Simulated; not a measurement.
# LuH4: what a guessed cell relaxes into

Where does this trial cell of LuH4 go when cell and atoms are let free?

Program: an electronic-structure code. Level of theory: DFT PBE, scalar-relativistic, plane waves, PAW. These are calculated values, not measurements.

## 1. Starting point

Symmetry: I4/mmm, No. 139, tetragonal system. Conventional cell: a = 3.722 Å, b = 3.722 Å, c = 9.388 Å, α = 90.00°, β = 90.00°, γ = 90.00°. Lu (site symmetry 4/mmm) is surrounded by 16 H at 2.85 to 3.00 Å. H (site symmetry -4m2) is surrounded by 8 H at 2.24 to 2.63 Å and 4 Lu at 3.00 Å. Around H (site symmetry 4mm) lie 5 H at 2.20 to 2.24 Å and 4 Lu at 2.85 Å.

As a file:

```
Lu H
1.0
    -1.86102    1.86102    4.69424
     1.86102   -1.86102    4.69424
     1.86102    1.86102   -4.69424
Lu H
1 4
Direct
  0.00000 0.00000 0.00000
  0.25000 0.75000 0.50000
  0.75000 0.25000 0.50000
  0.38296 0.38296 0.00000
  0.61704 0.61704 0.00000
```

A structure generator made this guess: species swapped into a database cell of SrAl4 (I4/mmm, No. 139), with Lu on the Sr sites and H on the Al sites. Its size is a rough estimate.

## 2. A first look at the guess

input.yaml reads:

```yaml
crystal:
  lattice:
    - [-1.86102417, 1.86102417, 4.6942421]
    - [1.86102417, -1.86102417, 4.6942421]
    - [1.86102417, 1.86102417, -4.6942421]
  atoms:
    - { symbol: Lu, position: [0.0, 0.0, 0.0] }
    - { symbol: H, position: [0.25, 0.75, 0.5] }
    - { symbol: H, position: [0.75, 0.25, 0.5] }
    - { symbol: H, position: [0.38296014, 0.38296014, 0.0] }
    - { symbol: H, position: [0.61703986, 0.61703986, 0.0] }
basis:
  ecutwfc: 420
kpoints:
  mp_grid: { grid: [6, 6, 6] }
hamiltonian:
  xc: pbe
scf:
  occupations: { method: gaussian, width: 0.1 }
  lower_state_search: "off"
output:
  forces: true
  stress: true
  eigenvalues: true
```

Launch:

```console
> dft run input.yaml --threads 1 --pin off --max-ram 2560MiB --backend cpu --events-out ev --progress --plain --runs-dir out
```

Standard output (excerpt; [...] marks lines left out):

```text
[...]
SCF converged after 8 iterations
Free energy (F): -14791.928831 eV
[...]
E sigma→0 (E₀):  -14791.924517 eV
Entropy (-TS):   -0.008629 eV (-1.726 meV/atom)
Fermi energy:    5.289237 eV
[...]
--- Forces (eV/Å), atoms counted from 1 ---
  atom   1  Lu    -0.00000000     0.00000000     0.00000000
  atom   2  H      0.00000000     0.00000000    -0.00000000
  atom   3  H     -0.00000000     0.00000000     0.00000000
  atom   4  H     -0.00000000    -0.00000000     0.38964899
  atom   5  H      0.00000000    -0.00000000    -0.38964899
[...]
--- Stress (GPa, compression-positive) ---
      -15.608769      -0.000000       0.000000
       -0.000000     -15.608769      -0.000000
        0.000000      -0.000000     -24.779534
  P = ⅓ Tr σ = -18.6657 GPa (-186.657 kbar)
--- Band table (eV; the first three rows and the last of 30) ---
  k-point 0: bands = ["-52.4531", "-23.0524", "-22.9391", "-22.9391", "-1.8250", "-1.1644", "-1.1473", "-1.1426", "-1.1426", "-1.1308", "-1.1194", "-1.1194", "3.6486", "4.0068", "5.5912", "6.0320", "8.0034", "8.0034", "9.1561", "9.3538"]
[...]
```

It took 4.4 s on 1 thread of Arm Neoverse N1, shared host; peak memory 0.32 GiB.

The probe gives pressure -18.7 GPa, largest force 0.39 eV/Å, gap on this mesh none (metal). A cheap, loose relaxation comes first.

## 3. Coarse relaxation

input.yaml: that of step 2 with these lines changed.

```diff
@@ -24 +24,6 @@
   eigenvalues: true
+relax:
+  adjacent_minimum: "off"
+  f_tol: 0.04
+  max_steps: 70
+  cell: { stress_tol: 0.4 }
```

Launch:

```console
> dft run input.yaml --threads 1 --pin off --max-ram 2560MiB --backend cpu --events-out ev --progress --plain --runs-dir out
```

Standard output:

```text
Warning: RAYON_NUM_THREADS=1 ignored (pool sized by the plan → 1); use --threads N
basis.fft_grid_basis auto: the FFT boxes are laid along the combinations [[1, 0, 1], [0, 1, 1], [0, 0, 1]] of the cell's own vectors, 3.722, 3.722 and 5.382 Å long. The dense box has 25×25×36 points. Along the cell's own vectors, as sized, it would have 36×36×36, 2.07 times as many. Of the 16 symmetry operations that the crystal satisfies within crystal.symmetry.tolerance (time reversal apart; of a slab, those that keep its plane) the dense box along the cell's own vectors carries 16, and the one as laid loses 12 of those. basis.fft_grid_basis: typed keeps the cell's own vectors: state it where this run's energies or levels are differenced outside the engine with another run's, or held beside a run that keeps those vectors.
Engine: dft, aarch64-unknown-linux-gnu
Pseudopotentials: kind: paw
Pseudopotential: Lu, paw, valence charge 25, recommended cutoff 420 eV (normal), Lu.paw
Pseudopotential: H, paw, valence charge 1, recommended cutoff 420 eV (normal), H.paw
Functional definition: PBE
  parameter kappa = 0.804
  parameter beta = 0.06672455060314922
  exchange = pbe_x(kappa = kappa, mu = beta*pi^2/3)
  correlation = pbe_c(beta = beta)
Crystal: 5 atoms, lattice volume = 65.032 Å³
Basis set: ecut = 420 eV, 1275 PW (Γ), FFT grids on a1+a3, a2+a3, a3, exchange–correlation on 50×50×72 points (8 copies of the dense FFT grid, shifted against one another)
Bands: 20, of which v1, the nominal top of the filled ones, is band 15 counted from 1 (14 counted from 0)
Symmetry: 16 space group operations
Space group: I4/mmm (ITA 139), of the structure as read, at distance tolerance 4.0e-5 Å
k-points: 30 of 216
Non-local potential: Lu, projectors of the file, l = 0: 3, l = 1: 2, l = 2: 2, l = 3: 3
Non-local potential: H, projectors of the file, l = 0: 2, l = 1: 1
PAW form: soft (Blöchl's): semilocal exchange-correlation on the pseudo side does not see the compensation charge
PAW one-centre angular grid: Lu, 590 points (default); XC on 64 Gauss nodes
PAW one-centre angular grid: H, 110 points (default); XC on 64 Gauss nodes
Initial density: superposition of atomic densities (neutral atoms: chi_scale 0, normalization atom), corrected by the library's trained network
Initial wavefunctions: pseudopotential atomic-orbital guess
Functional: x = pbe(κ = 0.804, μ = 0.2195149727645171), c = pbe(β = 0.06672455060314922)
SCF iter   1: F=—  HF=-14791.934436 eV  |F-HF|=—  |Δ(HF+E_count)|=         —  Δρ=4.79e-3  dr2=3.24e-2  ethr=1.77e-3  ⟨swp⟩=5.1  Hψ=2773  notcnv=0
preconditioner: auto → Kerker (q_TF=auto, 2.385 Å⁻¹)  [metal: Δε(μ)=0.038 eV  Ē_g=7.793 eV  σ=0.100 eV  W_gap=0.21  n_scr=10 (ndim 8)  ℏωp=21.1 eV  f_vac=0.000  D(μ)=1.61/eV (n_scr^D=10)]
SCF iter   2: F=—  HF=-14791.929792 eV  |F-HF|=—  |Δ(HF+E_count)|=   4.64e-3  Δρ=1.99e-3  dr2=6.43e-3  ethr=1.12e-4  ⟨swp⟩=1.9  Hψ=1003  notcnv=0
SCF iter   3: F=—  HF=-14791.930247 eV  |F-HF|=—  |Δ(HF+E_count)|=   4.54e-4  Δρ=1.24e-3  dr2=1.19e-3  ethr=2.22e-5  ⟨swp⟩=2.3  Hψ=1014  notcnv=0  defer=1
SCF iter   4: F=—  HF=-14791.928761 eV  |F-HF|=—  |Δ(HF+E_count)|=   1.49e-3  Δρ=6.89e-4  dr2=2.70e-4  ethr=4.10e-6  ⟨swp⟩=2.2  Hψ=997  notcnv=0  defer=1
SCF iter   5: F=—  HF=-14791.928846 eV  |F-HF|=—  |Δ(HF+E_count)|=   8.47e-5  Δρ=2.41e-4  dr2=2.56e-5  ethr=9.32e-7  ⟨swp⟩=2.0  Hψ=1251  notcnv=0  defer=4
SCF iter   6: F=—  HF=-14791.928830 eV  |F-HF|=—  |Δ(HF+E_count)|=   1.58e-5  Δρ=4.47e-5  dr2=1.99e-6  ethr=8.83e-8  ⟨swp⟩=2.1  Hψ=960  notcnv=0  defer=4
SCF iter   7: F=—  HF=-14791.928832 eV  |F-HF|=—  |Δ(HF+E_count)|=   1.90e-6  Δρ=1.99e-5  dr2=3.65e-7  ethr=6.85e-9  ⟨swp⟩=2.0  Hψ=1000  notcnv=0  defer=4
SCF iter   8: F=-14791.928831 eV  HF=-14791.928831 eV  |F-HF|=2.54e-9  |Δ(HF+E_count)|=   6.42e-7  Δρ=5.39e-6  dr2=2.26e-8  ethr=3.45e-10  ⟨swp⟩=10.5  Hψ=3549  notcnv=0
SCF 1 converged in 8 iterations: F = -14791.928831 eV  dr2 = 2.26e-8
relax step   1: F+E_penalty+E_count = -14791.92883144 eV  Δ(F+E_penalty+E_count) = +0.000e0 eV  max|allowed force component| = 3.896e-1 eV/Å  Δτ_max = 0.0000 Å  P = -18.666 GPa  Ω = 65.032 Å³  (8 SCF iters, dr2 threshold 1.00e-7 eV, accepted)
Crystal: 5 atoms, lattice volume = 58.154 Å³
Basis set: ecut = 420 eV, 1107 PW (Γ), FFT grids on a1+a3, a2+a3, a3, exchange–correlation on 50×50×72 points (8 copies of the dense FFT grid, shifted against one another)
Initial density: handed on by an earlier stage of this run
Initial wavefunctions: those handed on with the density
iter 1 solved again at ethr=3.66e-5 eV; its pass at ethr=3.10e-3 eV (dr2=1.06e-2 eV) is discarded
SCF iter   1: F=—  HF=-14792.816734 eV  |F-HF|=—  |Δ(HF+E_count)|=         —  Δρ=5.05e-3  dr2=1.07e-2  ethr=3.66e-5  ⟨swp⟩=2.0  Hψ=4825  notcnv=0
preconditioner: auto → Kerker (q_TF=auto, 2.430 Å⁻¹)  [metal: Δε(μ)=0.096 eV  Ē_g=7.854 eV  σ=0.100 eV  W_gap=0.47  n_scr=10 (ndim 8)  ℏωp=22.3 eV  f_vac=0.000  D(μ)=1.37/eV (n_scr^D=10)]
SCF iter   2: F=—  HF=-14792.815274 eV  |F-HF|=—  |Δ(HF+E_count)|=   1.46e-3  Δρ=2.44e-3  dr2=2.72e-3  ethr=3.66e-5  ⟨swp⟩=2.1  Hψ=830  notcnv=0
SCF iter   3: F=—  HF=-14792.815440 eV  |F-HF|=—  |Δ(HF+E_count)|=   1.66e-4  Δρ=1.12e-3  dr2=6.45e-4  ethr=9.39e-6  ⟨swp⟩=2.2  Hψ=952  notcnv=0
SCF iter   4: F=—  HF=-14792.815237 eV  |F-HF|=—  |Δ(HF+E_count)|=   2.03e-4  Δρ=5.49e-4  dr2=2.84e-4  ethr=2.22e-6  ⟨swp⟩=2.6  Hψ=1274  notcnv=0
SCF iter   5: F=—  HF=-14792.815305 eV  |F-HF|=—  |Δ(HF+E_count)|=   6.79e-5  Δρ=4.75e-4  dr2=8.98e-5  ethr=9.79e-7  ⟨swp⟩=2.0  Hψ=1152  notcnv=0
SCF iter   6: F=—  HF=-14792.815303 eV  |F-HF|=—  |Δ(HF+E_count)|=   2.30e-6  Δρ=9.60e-5  dr2=4.95e-6  ethr=3.10e-7  ⟨swp⟩=2.7  Hψ=1115  notcnv=0
SCF iter   7: F=—  HF=-14792.815308 eV  |F-HF|=—  |Δ(HF+E_count)|=   5.72e-6  Δρ=5.32e-5  dr2=1.43e-6  ethr=1.71e-8  ⟨swp⟩=3.3  Hψ=1228  notcnv=0
SCF iter   8: F=-14792.815308 eV  HF=-14792.815308 eV  |F-HF|=3.40e-8  |Δ(HF+E_count)|=   3.69e-7  Δρ=1.36e-5  dr2=9.06e-8  ethr=1.72e-9  ⟨swp⟩=10.3  Hψ=3772  notcnv=0
the search or the solves at the SCF's close seem to have found levels that the self-consistency loop had missed (the run counts 1). By its estimate they hold under 1e-12 electrons; where the run keeps them, the occupations were computed again with them
SCF 2 converged in 8 iterations: F = -14792.815308 eV  dr2 = 9.06e-8
relax step   2: F+E_penalty+E_count = -14792.81530794 eV  Δ(F+E_penalty+E_count) = -8.865e-1 eV  max|allowed force component| = 3.351e-1 eV/Å  Δτ_max = 0.0312 Å  P = -18.859 GPa  Ω = 58.154 Å³  energy of the carried Pulay correction = +5.202e-3 eV  (8 SCF iters, dr2 threshold 5.00e-7 eV, accepted)
Crystal: 5 atoms, lattice volume = 52.484 Å³
Basis set: ecut = 420 eV, 1023 PW (Γ), FFT grids on a1+a3, a2+a3, a3, exchange–correlation on 50×50×72 points (8 copies of the dense FFT grid, shifted against one another)
iter 1 solved again at ethr=4.06e-5 eV; its pass at ethr=3.10e-3 eV (dr2=1.18e-2 eV) is discarded
SCF iter   1: F=—  HF=-14793.579098 eV  |F-HF|=—  |Δ(HF+E_count)|=         —  Δρ=5.59e-3  dr2=1.22e-2  ethr=4.06e-5  ⟨swp⟩=1.8  Hψ=4182  notcnv=0
preconditioner: auto → none  [insulator: Δε(μ)=0.113 eV  Ē_g=8.060 eV  σ=0.100 eV  W_gap=0.51  n_scr=10 (ndim 8)  ℏωp=23.5 eV  f_vac=0.000  D(μ)=0.97/eV (n_scr^D=2)  ε∞_Penn≈9.5]
SCF iter   2: F=—  HF=-14793.577950 eV  |F-HF|=—  |Δ(HF+E_count)|=   1.15e-3  Δρ=1.59e-3  dr2=2.82e-3  ethr=4.06e-5  ⟨swp⟩=2.1  Hψ=1050  notcnv=0
SCF iter   3: F=—  HF=-14793.577203 eV  |F-HF|=—  |Δ(HF+E_count)|=   7.47e-4  Δρ=1.46e-3  dr2=7.13e-4  ethr=9.71e-6  ⟨swp⟩=2.7  Hψ=1370  notcnv=0
SCF iter   4: F=—  HF=-14793.577175 eV  |F-HF|=—  |Δ(HF+E_count)|=   2.79e-5  Δρ=6.48e-4  dr2=2.02e-4  ethr=2.46e-6  ⟨swp⟩=2.0  Hψ=906  notcnv=0
SCF iter   5: F=—  HF=-14793.577168 eV  |F-HF|=—  |Δ(HF+E_count)|=   7.08e-6  Δρ=1.38e-4  dr2=7.42e-6  ethr=6.97e-7  ⟨swp⟩=2.1  Hψ=690  notcnv=0
SCF iter   6: F=-14793.577172 eV  HF=-14793.577172 eV  |F-HF|=5.67e-8  |Δ(HF+E_count)|=   3.98e-6  Δρ=2.36e-5  dr2=1.41e-7  ethr=1.72e-9  ⟨swp⟩=8.5  Hψ=3891  notcnv=0
the search or the solves at the SCF's close seem to have found levels that the self-consistency loop had missed (the run counts 1). By its estimate they hold under 1e-12 electrons; where the run keeps them, the occupations were computed again with them
SCF 3 converged in 6 iterations: F = -14793.577172 eV  dr2 = 1.41e-7
relax step   3: F+E_penalty+E_count = -14793.57717220 eV  Δ(F+E_penalty+E_count) = -7.619e-1 eV  max|allowed force component| = 2.987e-1 eV/Å  Δτ_max = 0.0201 Å  P = -18.438 GPa  Ω = 52.484 Å³  energy of the carried Pulay correction = +9.950e-3 eV  (6 SCF iters, dr2 threshold 5.00e-7 eV, accepted)
[... from here on, the SCF cycles and remarks between the steps are left out ...]
relax step   4: F+E_penalty+E_count = -14794.25151991 eV  Δ(F+E_penalty+E_count) = -6.743e-1 eV  max|allowed force component| = 2.776e-1 eV/Å  Δτ_max = 0.0179 Å  P = -17.290 GPa  Ω = 47.575 Å³  energy of the carried Pulay correction = +1.445e-2 eV  (6 SCF iters, dr2 threshold 5.00e-7 eV, accepted)
relax step   5: F+E_penalty+E_count = -14794.82129031 eV  Δ(F+E_penalty+E_count) = -5.698e-1 eV  max|allowed force component| = 2.755e-1 eV/Å  Δτ_max = 0.0170 Å  P = -15.382 GPa  Ω = 43.454 Å³  energy of the carried Pulay correction = +1.854e-2 eV  (7 SCF iters, dr2 threshold 5.00e-7 eV, accepted)
relax step   6: F+E_penalty+E_count = -14795.30825591 eV  Δ(F+E_penalty+E_count) = -4.870e-1 eV  max|allowed force component| = 2.927e-1 eV/Å  Δτ_max = 0.0185 Å  P = -12.511 GPa  Ω = 39.914 Å³  energy of the carried Pulay correction = +2.231e-2 eV  (6 SCF iters, dr2 threshold 5.00e-7 eV, accepted)
relax step   7: F+E_penalty+E_count = -14795.70924861 eV  Δ(F+E_penalty+E_count) = -4.010e-1 eV  max|allowed force component| = 3.417e-1 eV/Å  Δτ_max = 0.0228 Å  P = -8.513 GPa  Ω = 36.944 Å³  energy of the carried Pulay correction = +2.567e-2 eV  (7 SCF iters, dr2 threshold 5.00e-7 eV, accepted)
relax step   8: F+E_penalty+E_count = -14796.01310368 eV  Δ(F+E_penalty+E_count) = -3.039e-1 eV  max|allowed force component| = 2.785e-1 eV/Å  Δτ_max = 0.0365 Å  P = -3.080 GPa  Ω = 34.541 Å³  energy of the carried Pulay correction = +2.853e-2 eV  (6 SCF iters, dr2 threshold 5.00e-7 eV, accepted)
relax step   9: F+E_penalty+E_count = -14796.17200448 eV  Δ(F+E_penalty+E_count) = -1.589e-1 eV  max|allowed force component| = 1.206e-1 eV/Å  Δτ_max = 0.0209 Å  P = +0.667 GPa  Ω = 33.806 Å³  energy of the carried Pulay correction = +2.943e-2 eV  (6 SCF iters, dr2 threshold 5.00e-7 eV, accepted)
relax step  10: F+E_penalty+E_count = -14796.18590597 eV  Δ(F+E_penalty+E_count) = -1.390e-2 eV  max|allowed force component| = 1.011e-1 eV/Å  Δτ_max = 0.0158 Å  P = +0.466 GPa  Ω = 34.235 Å³  energy of the carried Pulay correction = +2.890e-2 eV  (5 SCF iters, dr2 threshold 5.00e-7 eV, accepted)
relax step  11: F+E_penalty+E_count = -14796.18954380 eV  Δ(F+E_penalty+E_count) = -3.638e-3 eV  max|allowed force component| = 6.386e-3 eV/Å  Δτ_max = 0.0422 Å  P = +0.328 GPa  Ω = 34.672 Å³  energy of the carried Pulay correction = +2.837e-2 eV  (6 SCF iters, dr2 threshold 5.00e-7 eV, accepted)
relax step  12: F+E_penalty+E_count = -14796.18972454 eV  Δ(F+E_penalty+E_count) = -1.807e-4 eV  max|allowed force component| = 9.830e-3 eV/Å  Δτ_max = 0.0006 Å  P = -0.043 GPa  Ω = 34.764 Å³  energy of the carried Pulay correction = +2.826e-2 eV  (5 SCF iters, dr2 threshold 5.00e-7 eV, accepted)
Basis set: ecut = 420 eV, 673 PW (Γ), FFT grids on a1+a3, a2+a3, a3, exchange–correlation on 48×48×54 points (8 copies of the dense FFT grid, shifted against one another)
Initial wavefunctions: pseudopotential atomic-orbital guess (no wavefunctions were taken with the density)
iter 1 solved again at ethr=8.42e-7 eV; its pass at ethr=3.10e-3 eV (dr2=2.44e-4 eV) is discarded
SCF iter   1: F=—  HF=-14796.181773 eV  |F-HF|=—  |Δ(HF+E_count)|=         —  Δρ=6.54e-4  dr2=1.48e-5  ethr=8.42e-7  ⟨swp⟩=3.8  Hψ=5150  notcnv=0
preconditioner: auto → Kerker (q_TF=auto, 2.647 Å⁻¹)  [metal: Δε(μ)=0.074 eV  Ē_g=14.408 eV  σ=0.100 eV  W_gap=0.38  n_scr=14 (ndim 8)  ℏωp=32.7 eV  f_vac=0.000  D(μ)=1.05/eV (n_scr^D=10)]
SCF iter   2: F=—  HF=-14796.181846 eV  |F-HF|=—  |Δ(HF+E_count)|=   7.26e-5  Δρ=3.67e-4  dr2=6.74e-6  ethr=5.11e-8  ⟨swp⟩=2.2  Hψ=1113  notcnv=0
SCF iter   3: F=—  HF=-14796.181870 eV  |F-HF|=—  |Δ(HF+E_count)|=   2.35e-5  Δρ=1.79e-4  dr2=1.14e-6  ethr=2.32e-8  ⟨swp⟩=2.3  Hψ=1092  notcnv=0
SCF iter   4: F=—  HF=-14796.181879 eV  |F-HF|=—  |Δ(HF+E_count)|=   9.12e-6  Δρ=1.14e-5  dr2=3.18e-8  ethr=3.94e-9  ⟨swp⟩=3.2  Hψ=1245  notcnv=0
SCF iter   5: F=—  HF=-14796.181879 eV  |F-HF|=—  |Δ(HF+E_count)|=   5.13e-8  Δρ=4.17e-6  dr2=4.22e-9  ethr=1.10e-10  ⟨swp⟩=2.9  Hψ=1093  notcnv=0
SCF iter   6: F=-14796.181879 eV  HF=-14796.181879 eV  |F-HF|=2.71e-10  |Δ(HF+E_count)|=   2.46e-9  Δρ=1.66e-6  dr2=6.63e-10  ethr=1.10e-11  ⟨swp⟩=7.2  Hψ=3436  notcnv=0
SCF 13 converged in 6 iterations: F = -14796.181879 eV  dr2 = 6.63e-10
relax step  13: F+E_penalty+E_count = -14796.18187869 eV  Δ(F+E_penalty+E_count) = +7.846e-3 eV  max|allowed force component| = 4.906e-3 eV/Å  Δτ_max = 0.0000 Å  P = -0.188 GPa  Ω = 34.764 Å³  stress off target by 2.20e-1 GPa  SCF on the basis re-selected at this cell (its energy is not comparable with the rows above)  (6 SCF iters)
basis re-selected at this cell: Δ(F+E_penalty+E_count) = +7.846e-3 eV, ΔP = -0.145 GPa vs the last step (what re-selecting the basis moved, of the pressure what is left beyond the Pulay correction that the steps carried, after the strain that the cell walked since its last selection, with what the two solves' SCF thresholds leave and, on support functions, any second-order correction that the steps lacked; it is no measure of the basis error at this ecutwfc). The dense FFT grid was sized anew with the basis: this SCF ran on 24×24×27 points, the steps before it on 25×25×36, so part of this shift can come from that change (see relax.cell in the input reference). This SCF's stress stands 2.20e-1 GPa from its target on what of the cell is left free (relax.cell.stress_tol is 4.00e-1 GPa) and its largest allowed force component is 4.91e-3 eV/Å (relax.f_tol is 4.00e-2 eV/Å): within both
SCF converged after 6 iterations
Free energy (F): -14796.181879 eV
Harris-Foulkes:  -14796.181879 eV  (|F-HF|=2.71e-10)
Internal energy: -14796.176625 eV  (E = F + TS)
E sigma→0 (E₀):  -14796.179252 eV
Entropy (-TS):   -0.005254 eV (-1.051 meV/atom)
Fermi energy:    13.739481 eV
--- Per-component energies (eV) ---
  E_band       = 0.178916
  E_kinetic    = 476.056870
  E_local      = -6799.886416  (includes V_loc(G=0)·N_el)
  E_nonlocal   = 580.249296
  E_hartree    = 2849.793458
  E_xc         = -256.468066
  E_vxc        = -308.059480  (∫ρ·V_xc dr)
  E_paw        = -7374.981510  (= ΣΔE_a)
  E_vpaw       = 352.237605  (= ΣTr[D̂ρ^β])
  E_aug_tail   = -0.004194  (compensation charges beyond the density's cutoff)
  E_ewald      = -4270.936064
  E_smearing   = -0.005254  (= −TS)
  E_closure    = 0.000000  (closes the sum)
  Σ components = -14796.181879   (vs F -14796.181879, Δ=0.00e0)
--- Forces (eV/Å), atoms counted from 1 ---
  atom   1  Lu    -0.00000000     0.00000000    -0.00000000
  atom   2  H      0.00000000     0.00000000     0.00000000
  atom   3  H      0.00000000     0.00000000     0.00000000
  atom   4  H      0.00000000     0.00000000     0.00490607
  atom   5  H      0.00000000    -0.00000000    -0.00490607
  max |Σ_I F_I| component: 8.67e-19 eV/Å
--- Stress (GPa, compression-positive) ---
       -0.220101       0.000000       0.000000
        0.000000      -0.220101      -0.000000
        0.000000       0.000000      -0.123591
  P = ⅓ Tr σ = -0.1879 GPa (-1.879 kbar)
--- Band table (eV; the first three rows and the last of 30) ---
  k-point 0: bands = ["-43.1192", "-13.7441", "-13.7441", "-13.6097", "1.4617", "7.8674", "8.0629", "8.0629", "8.0802", "8.1468", "8.1768", "8.1768", "12.0541", "12.3707", "13.7985", "14.5935", "14.5935", "16.0398", "16.1475", "17.4615"]
  k-point 1: bands = ["-43.1132", "-13.8417", "-13.7912", "-13.6314", "2.2189", "7.8580", "8.0158", "8.0709", "8.0952", "8.1360", "8.1531", "8.1641", "10.3344", "11.2237", "13.7239", "14.2996", "15.6162", "17.1890", "17.5548", "18.1050"]
  k-point 2: bands = ["-43.1015", "-14.0114", "-13.8844", "-13.6753", "3.8095", "7.8075", "7.8886", "8.0785", "8.0848", "8.1115", "8.1488", "8.1502", "8.6203", "9.3914", "13.6383", "15.8305", "16.8200", "18.1298", "19.0162", "20.9492"]
  k-point 29: bands = ["-43.1050", "-13.9305", "-13.8193", "-13.8193", "4.4891", "6.9281", "8.0721", "8.0721", "8.1092", "8.1191", "8.1428", "8.1428", "8.2280", "8.4619", "17.1847", "18.4731", "18.4731", "18.4782", "18.6983", "18.6983"]
--- Relaxed structure (12 steps of the walk, 12 accepted, 1 SCFs on fresh bases) ---
  F+E_penalty+E_count = -14796.18187869 eV   max|allowed force component| = 4.906e-3 eV/Å   (the final SCF, on the basis selected at the relaxed cell)
  cell:  # Å, volume = 34.7635 Å³
    - [-1.7606018227875324, 1.7606018227875324, 2.8037663251166878]
    - [1.7606018227875324, -1.7606018227875324, 2.8037663251166878]
    - [1.7606018227875324, 1.7606018227875324, -2.8037663251166878]
  atoms:
    - { symbol: Lu, position: [7.390856453597955e-20, 7.390856453597835e-20, -1.0641907123693608e-33] }
    - { symbol: H, position: [0.25, 0.7499999999999999, 0.5] }
    - { symbol: H, position: [0.7499999999999999, 0.25, 0.5] }
    - { symbol: H, position: [0.4088913606800149, 0.4088913606800149, -1.165469567347616e-34] }
    - { symbol: H, position: [0.5911086393199849, 0.5911086393199849, -6.679279418279748e-34] }
```

Run time: 71 s. Hardware: 1 thread of Arm Neoverse N1, shared host; peak memory 0.34 GiB.

Step by step:

| step | energy from step 1 (eV/cell) | largest force component (eV/Å) | pressure (GPa) | volume (Å³) |
| --- | --- | --- | --- | --- |
| 1 | 0.0000 | 0.3896 | -18.67 | 65.03 |
| 2 | -0.8865 | 0.3351 | -18.86 | 58.15 |
| 3 | -1.6483 | 0.2987 | -18.44 | 52.48 |
| 4 | -2.3227 | 0.2776 | -17.29 | 47.57 |
| 5 | -2.8925 | 0.2755 | -15.38 | 43.45 |
| 6 | -3.3794 | 0.2927 | -12.51 | 39.91 |
| 7 | -3.7804 | 0.3417 | -8.51 | 36.94 |
| 8 | -4.0843 | 0.2786 | -3.08 | 34.54 |
| 9 | -4.2432 | 0.1206 | 0.67 | 33.81 |
| 10 | -4.2571 | 0.1011 | 0.47 | 34.23 |
| 11 | -4.2607 | 0.0064 | 0.33 | 34.67 |
| 12 | -4.2609 | 0.0098 | -0.04 | 34.76 |
| 13 | -4.2530 | 0.0049 | -0.19 | 34.76 |

Step 1 is the start. Step 13 repeats the geometry before it on a plane-wave basis chosen anew for that cell, so its energy need not be comparable with the rows above.

Lengths and angles in the start's conventional setting:

|  | before | after | change |
| --- | --- | --- | --- |
| a (Å) | 3.722 | 3.521 | -5.4 % |
| b (Å) | 3.722 | 3.521 | -5.4 % |
| c (Å) | 9.388 | 5.608 | -40.3 % |
| volume (Å³/atom) | 13.01 | 6.95 | -46.5 % |
| shortest distance (Å) | 2.198 | 1.022 | -53.5 % |
| space group (0.01 Å) | I4/mmm | I4/mmm | same |

Forces and stress were held to the start's 16 operations: a distortion of lower symmetry was not tested.

(Part 1 of 2 ends here.)
